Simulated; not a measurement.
# C2H6BFO: a spread of methods and bases

How do the results and run time of C2H6BFO respond when the settings are drawn wide?

Computed with an electronic-structure code, Gaussian basis. Level: the settings change from run to run.

### 1 The relaxed structure

An earlier PBE0-D4 in a triple-zeta def2 set relaxation fixed the geometry.

SMILES `COB(C)F`, 11 atoms, charge 0, spin multiplicity 1.

Atoms are counted from 1 here; the program's logs count them from 0.

Bond lengths: C1–O2 1.408 Å, C1–H6 1.092 Å, C1–H7 1.092 Å, C1–H8 1.093 Å, O2–B3 1.348 Å, B3–C4 1.569 Å, B3–F5 1.335 Å, C4–H9 1.094 Å, C4–H10 1.090 Å, C4–H11 1.094 Å. Angles: O2–C1–H6 109.0°, O2–C1–H7 108.9°, O2–C1–H8 112.4°, H6–C1–H7 108.6°, H6–C1–H8 108.9°, H7–C1–H8 108.9°, C1–O2–B3 123.8°, O2–B3–C4 126.0°, O2–B3–F5 114.4°, C4–B3–F5 119.6°, B3–C4–H9 111.5°, B3–C4–H10 111.3°, B3–C4–H11 111.4°, H9–C4–H10 108.1°, H9–C4–H11 106.4°, H10–C4–H11 108.0°.

### 2 MP2/aug-cc-pVTZ

Options: charge +1, multiplicity 2, relativity set to none.

in.yaml reads:

```yaml
crystal:
  periodic: [false, false, false]
  atoms:
    - {symbol: C, position_ang: [-1.364394, 0.711106, 0.538476]}
    - {symbol: O, position_ang: [-0.241034, 1.227789, -0.135297]}
    - {symbol: B, position_ang: [0.818583, 0.482667, -0.508872]}
    - {symbol: C, position_ang: [0.993226, -1.057861, -0.270558]}
    - {symbol: F, position_ang: [1.779226, 1.165201, -1.136042]}
    - {symbol: H, position_ang: [-1.458467, 1.207123, 1.506862]}
    - {symbol: H, position_ang: [-2.259069, 0.924278, -0.050042]}
    - {symbol: H, position_ang: [-1.294037, -0.367678, 0.698148]}
    - {symbol: H, position_ang: [0.947554, -1.307033, 0.794024]}
    - {symbol: H, position_ang: [1.947438, -1.412793, -0.660077]}
    - {symbol: H, position_ang: [0.196274, -1.629799, -0.756023]}
basis:
  gaussian: {orbitals: aug-cc-pVTZ}
total_charge: 1
magnetization: {spin_polarized: true, initial_magnetization: 1}
hamiltonian: {xc: {name: HF}, pseudopotentials: {relativity: none}}
correlation: {method: mp2}
```

The run is started by

```console
dft run in.yaml --threads 4 --pin off --events-out ev --progress --plain --max-ram 10444MiB
```

What it wrote:

```text
Functional definition: HF
  name "HF"
  cite "Fock, Z. Phys. 61, 126 (1930) doi:10.1007/BF01340294"
  parent pbe
  exchange = exact_x
  correlation = 0
2114 factors; integrals over basis functions are off by at most 1.1e-3 eV
mean field evaluation 1: about -7558.1298 eV, gradient 4.2e1 eV
mean field evaluation 2: about -7558.1300 eV, gradient 4.2e1 eV
mean field evaluation 4: about -7565.5136 eV, gradient 4.5e0 eV
mean field evaluation 8: about -7566.3814 eV, gradient 6.5e-1 eV
mean field evaluation 16: about -7566.0032 eV, gradient 7.1e0 eV
mean field evaluation 32: about -7566.0437 eV, gradient 1.9e0 eV
mean field evaluation 64: about -7565.8351 eV, gradient 2.2e0 eV
mean field -7566.38720346 eV, -278.0596010457 hartree, gradient 8.1e-6 eV, S^2 0.761760; 6 other end points of the search recorded, 0 dependent functions left out
5 core orbitals not correlated: weight in the atoms' cores, before any rotation towards them, 1.000 or more for the frozen orbitals, at most 0.000 for the correlated occupied ones
reference -7566.38720346 eV, -278.0596010457 hartree; 15, 14 occupied and 348, 349 virtual orbitals, 2114 factors
second order -24.27577333 eV of doubles, -0.00000000 eV of singles
Total energy: -7590.66297679 eV, -278.9517192609 hartree
```

Wall time 73 s (4 threads of Arm Neoverse V1, shared host); peak memory 1.8 GiB.

⟨S²⟩ 0.762.

### 3 r2SCAN0/def2-mTZVP

Options: D3(BJ) with three-body dispersion.

in.yaml, as its differences from that of step 2:

```diff
@@ -15,6 +15,4 @@
 basis:
-  gaussian: {orbitals: aug-cc-pVTZ}
-total_charge: 1
-magnetization: {spin_polarized: true, initial_magnetization: 1}
-hamiltonian: {xc: {name: HF}, pseudopotentials: {relativity: none}}
-correlation: {method: mp2}
+  gaussian: {orbitals: def2-mTZVP}
+hamiltonian: {xc: {name: r2SCAN0}, dispersion: d3bjatm}
+output: {forces: true}
```

Launched as before.

What it wrote, shortened:

```text
Functional definition: r2SCAN0
  name "r2SCAN0"
  cite "Bursch, Neugebauer, Ehlert & Grimme, J. Chem. Phys. 156, 134105 (2022) doi:10.1063/5.0086040"
  cite "Furness, Kaplan, Ning, Perdew & Sun, J. Phys. Chem. Lett. 11, 8208 (2020) doi:10.1021/acs.jpclett.0c02405"
  cite "Furness, Kaplan, Ning, Perdew & Sun, J. Phys. Chem. Lett. 11, 9248 (2020) doi:10.1021/acs.jpclett.0c03077"
  parent r2scan
[...]
1101 factors; integrals over basis functions are off by at most 1.2e-3 eV
[...]
mean field -7613.09748913 eV, -279.7761723827 hartree, gradient 6.9e-5 eV, S^2 0.000000; 0 other end points of the search recorded, 0 dependent functions left out
[...]
reference -7613.09749945 eV, -279.7761727619 hartree; 20, 20 occupied and 98, 98 virtual orbitals, 1101 factors
Total energy: -7613.15120635 eV, -279.7781464541 hartree
Atom 0 at    -1.364394     0.711106     0.538476 Å, force    -0.150656    -0.069420     0.090629 eV/Å
Atom 1 at    -0.241034     1.227789    -0.135297 Å, force     0.154440    -0.069378    -0.064329 eV/Å
Atom 2 at     0.818583     0.482667    -0.508872 Å, force    -0.019903     0.083417    -0.006532 eV/Å
Atom 3 at     0.993226    -1.057861    -0.270558 Å, force    -0.014538     0.032859    -0.000674 eV/Å
Atom 4 at     1.779226     1.165201    -1.136042 Å, force    -0.103228    -0.092494     0.071552 eV/Å
Atom 5 at    -1.458467     1.207123     1.506862 Å, force     0.014488    -0.078537    -0.146995 eV/Å
Atom 6 at    -2.259069     0.924278    -0.050042 Å, force     0.136735    -0.034851     0.090785 eV/Å
Atom 7 at    -1.294037    -0.367678     0.698148 Å, force    -0.017230     0.159288    -0.020775 eV/Å
Atom 8 at     0.947554    -1.307033     0.794024 Å, force     0.014852    -0.000748    -0.142777 eV/Å
Atom 9 at     1.947438    -1.412793    -0.660077 Å, force    -0.132629     0.026513     0.058973 eV/Å
Atom 10 at     0.196274    -1.629799    -0.756023 Å, force     0.117669     0.043351     0.070143 eV/Å
Dipole moment:    -0.378617    -0.378742     0.269926 e Å
```

It took 3 s on 4 threads of Arm Neoverse V1, shared host.

Largest force 0.189 eV/Å, dipole 2.88 D.

### 4 CAM-B3LYP/def2-mTZVPP

Options: coordinates scaled by 0.92, D3(BJ) with three-body dispersion, the search for lower states set to off.

in.yaml reads:

```yaml
crystal:
  periodic: [false, false, false]
  atoms:
    - {symbol: C, position_ang: [-1.255242, 0.654217, 0.495398]}
    - {symbol: O, position_ang: [-0.221752, 1.129566, -0.124473]}
    - {symbol: B, position_ang: [0.753097, 0.444054, -0.468163]}
    - {symbol: C, position_ang: [0.913768, -0.973232, -0.248913]}
    - {symbol: F, position_ang: [1.636888, 1.071985, -1.045159]}
    - {symbol: H, position_ang: [-1.341790, 1.110553, 1.386313]}
    - {symbol: H, position_ang: [-2.078343, 0.850335, -0.046038]}
    - {symbol: H, position_ang: [-1.190514, -0.338264, 0.642297]}
    - {symbol: H, position_ang: [0.871750, -1.202470, 0.730502]}
    - {symbol: H, position_ang: [1.791643, -1.299770, -0.607271]}
    - {symbol: H, position_ang: [0.180572, -1.499415, -0.695541]}
basis:
  gaussian: {orbitals: def2-mTZVPP}
hamiltonian: {xc: {name: CAM-B3LYP}, dispersion: d3bjatm}
scf: {lower_state_search: off}
output: {forces: true}
```

Same command.

What it wrote, shortened:

```text
Functional definition: CAM-B3LYP
  name "CAM-B3LYP"
  cite "Yanai, Tew & Handy, Chem. Phys. Lett. 393, 51 (2004) doi:10.1016/j.cplett.2004.06.011"
  cite "Iikura, Tsuneda, Yanai & Hirao, J. Chem. Phys. 115, 3540 (2001) doi:10.1063/1.1383587"
  cite "Becke, Phys. Rev. A 38, 3098 (1988) doi:10.1103/PhysRevA.38.3098"
  cite "Lee, Yang & Parr, Phys. Rev. B 37, 785 (1988) doi:10.1103/PhysRevB.37.785"
  cite "Vosko, Wilk & Nusair, Can. J. Phys. 58, 1200 (1980) doi:10.1139/p80-159"
[...]
  # Exact exchange under (alpha + beta erf(omega r))/r, Becke's under what is left of 1/r.
[...]
1193 factors; their error is unknown
355 factors; integrals over basis functions are off by at most 1.0e-5 eV
[...]
mean field -7613.00248085 eV, -279.7726808928 hartree, gradient 3.0e-6 eV, S^2 0.000000; 0 other end points of the search recorded, 0 dependent functions left out
[...]
Atom 2 at     0.753097     0.444054    -0.468163 Å, force     0.600821    -2.430564     0.218510 eV/Å
Atom 3 at     0.913768    -0.973232    -0.248913 Å, force     0.038049    -0.477936     0.091788 eV/Å
Atom 4 at     1.636888     1.071985    -1.045159 Å, force     5.499824     3.560315    -3.516658 eV/Å
Atom 5 at    -1.341790     1.110553     1.386313 Å, force    -0.626684     1.606920     3.517579 eV/Å
Atom 6 at    -2.078343     0.850335    -0.046038 Å, force    -3.397431     0.629281    -1.854460 eV/Å
Atom 7 at    -1.190514    -0.338264     0.642297 Å, force    -0.008039    -3.732932     0.678440 eV/Å
Atom 8 at     0.871750    -1.202470     0.730502 Å, force    -0.144811    -0.935537     3.595756 eV/Å
Atom 9 at     1.791643    -1.299770    -0.607271 Å, force     3.291968    -1.271102    -1.334216 eV/Å
Atom 10 at     0.180572    -1.499415    -0.695541 Å, force    -2.669748    -2.016351    -1.614736 eV/Å
Dipole moment:    -0.321758    -0.314343     0.227769 e Å
Checks for a lower state left out: stability, starts, cluster_reference, orbital_swaps, neighbouring_geometries, increment
```

It took 1.7 s on 4 threads of Arm Neoverse V1, shared host.

Largest force 7.436 eV/Å, dipole 2.42 D.

### 5 HF/def2-SVPD

in.yaml reads:

```yaml
crystal:
  periodic: [false, false, false]
  atoms:
    - {symbol: C, position_ang: [-1.364394, 0.711106, 0.538476]}
    - {symbol: O, position_ang: [-0.241034, 1.227789, -0.135297]}
    - {symbol: B, position_ang: [0.818583, 0.482667, -0.508872]}
    - {symbol: C, position_ang: [0.993226, -1.057861, -0.270558]}
    - {symbol: F, position_ang: [1.779226, 1.165201, -1.136042]}
    - {symbol: H, position_ang: [-1.458467, 1.207123, 1.506862]}
    - {symbol: H, position_ang: [-2.259069, 0.924278, -0.050042]}
    - {symbol: H, position_ang: [-1.294037, -0.367678, 0.698148]}
    - {symbol: H, position_ang: [0.947554, -1.307033, 0.794024]}
    - {symbol: H, position_ang: [1.947438, -1.412793, -0.660077]}
    - {symbol: H, position_ang: [0.196274, -1.629799, -0.756023]}
basis:
  gaussian: {orbitals: def2-SVPD}
hamiltonian: {xc: {name: HF}}
```

Launched as before.

What it wrote:

```text
Functional definition: HF
  name "HF"
  cite "Fock, Z. Phys. 61, 126 (1930) doi:10.1007/BF01340294"
  parent pbe
  exchange = exact_x
  correlation = 0
1447 factors; their error is unknown
mean field evaluation 1: about -7565.0394 eV, gradient 3.8e1 eV
mean field evaluation 2: about -7567.6097 eV, gradient 1.9e1 eV
mean field evaluation 4: about -7568.2538 eV, gradient 9.0e-1 eV
mean field evaluation 8: about -7568.4377 eV, gradient 2.7e-1 eV
mean field -7568.43780803 eV, -278.1349593738 hartree, gradient 1.2e-5 eV, S^2 0.000000; 0 other end points of the search recorded, 0 dependent functions left out
reference -7568.43780803 eV, -278.1349593738 hartree; 20, 20 occupied and 134, 134 virtual orbitals, 1447 factors
Total energy: -7568.43780803 eV, -278.1349593738 hartree
```

It took 0.55 s on 4 threads of Arm Neoverse V1, shared host.

### 6 RPA/aug-cc-pVTZ

in.yaml, as its differences from that of step 5:

```diff
@@ -15,3 +15,4 @@
 basis:
-  gaussian: {orbitals: def2-SVPD}
+  gaussian: {orbitals: aug-cc-pVTZ}
 hamiltonian: {xc: {name: HF}}
+correlation: {method: rpa}
```

The command is unchanged.

What it wrote:

```text
Functional definition: HF
  name "HF"
  cite "Fock, Z. Phys. 61, 126 (1930) doi:10.1007/BF01340294"
  parent pbe
  exchange = exact_x
  correlation = 0
2114 factors; integrals over basis functions are off by at most 1.1e-3 eV
mean field evaluation 1: about -7572.7675 eV, gradient 4.4e1 eV
mean field evaluation 2: about -7572.9018 eV, gradient 4.4e1 eV
mean field evaluation 4: about -7576.8281 eV, gradient 4.2e0 eV
mean field evaluation 8: about -7576.8829 eV, gradient 2.6e-1 eV
mean field -7576.88313535 eV, -278.4453194282 hartree, gradient 1.9e-6 eV, S^2 0.000000; 0 other end points of the search recorded, 0 dependent functions left out
5 core orbitals not correlated: weight in the atoms' cores, before any rotation towards them, 1.000 or more for the frozen orbitals, at most 0.000 for the correlated occupied ones
reference -7576.88313535 eV, -278.4453194282 hartree; 15, 15 occupied and 348, 348 virtual orbitals, 2114 factors
Total energy: -7608.01102878 eV, -279.5892484125 hartree
```

Run time: 16 s. Hardware: 4 threads of Arm Neoverse V1, shared host; peak memory 1.7 GiB.

[end of part 1 of 2]
